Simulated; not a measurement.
Program: an electronic-structure code.

input.yaml

```yaml
accuracy: low
crystal:
  lattice:
    - [0.0, 5.2269698181, 5.2269698181]
    - [5.2269698181, 0.0, 5.2269698181]
    - [5.2269698181, 5.2269698181, 0.0]
  atoms:
    - { symbol: Ni, position: [0.56871389, 0.61178666, 0.6532521], spin: 0.8 }
    - { symbol: Ni, position: [0.12029426, 0.60846557, 0.6184645], spin: 0.8 }
    - { symbol: Ni, position: [0.70634497, 0.6098207, 0.11065587], spin: 0.8 }
    - { symbol: Ni, position: [0.62707529, 0.11401032, 0.61675815], spin: 0.8 }
    - { symbol: Hg, position: [0.06884576, 0.12840241, 0.14523373] }
    - { symbol: Hg, position: [0.57109166, 0.11450735, 0.15542885] }
    - { symbol: Hg, position: [0.10934351, 0.1444956, 0.6211516] }
    - { symbol: Hg, position: [0.11012504, 0.59580568, 0.1512069] }
    - { symbol: O, position: [0.02761883, -0.0220041, -0.00717588] }
    - { symbol: O, position: [0.14889744, 0.25999566, 0.26742098] }
    - { symbol: F, position: [0.540428, 0.94479386, 0.97994688] }
    - { symbol: F, position: [0.71424331, 0.27263016, 0.71005403] }
    - { symbol: F, position: [0.93236097, 0.57272817, 0.56683902] }
    - { symbol: F, position: [0.96914325, 0.49328372, 0.93049795] }
    - { symbol: F, position: [0.67731012, 0.7081136, 0.30586965] }
    - { symbol: F, position: [0.53123715, 0.95511458, 0.53124083] }
    - { symbol: F, position: [0.33292965, 0.29406633, 0.73448059] }
    - { symbol: F, position: [0.54762442, 0.38413565, 0.34077319] }
    - { symbol: F, position: [0.91243835, 0.89933434, 0.58088939] }
    - { symbol: F, position: [0.24995003, 0.72517131, 0.68525099] }
    - { symbol: F, position: [0.54256198, 0.50725522, 0.99630555] }
magnetization:
  spin_polarized: true
basis:
  ecutwfc: 420.0
kpoints:
  mp_grid: { grid: [2, 2, 2] }
hamiltonian:
  xc: pbe
scf:
  occupations: { method: fermi_dirac, width: 0.05 }
  lower_state_search: "off"
  max_iter: 98
md:
  timestep: 1.5
  n_steps: 25
  ensemble: nvt_langevin
  temperature: 1560.0
  initial_velocities: maxwell_boltzmann
  seed: 158393
  pressure: 1.0
```

Run as:

```bash
$ dft run input.yaml --threads 4 --pin off --max-ram 10240MiB --backend cpu --events-out ev --progress --plain --runs-dir out
```

**Question.** What does the program answer?

**Answer.** The program refused the input.

```
Error: invalid value for `md.pressure`: only applies to ensemble: npt_langevin — drop it or switch ensemble
```

The PBE dynamics run behind this (21 atoms in its input) lasted 0.02 s of wall time on 4 threads of AMD EPYC 9R45 (Zen 5). The host was shared with other jobs. The program was a development build.
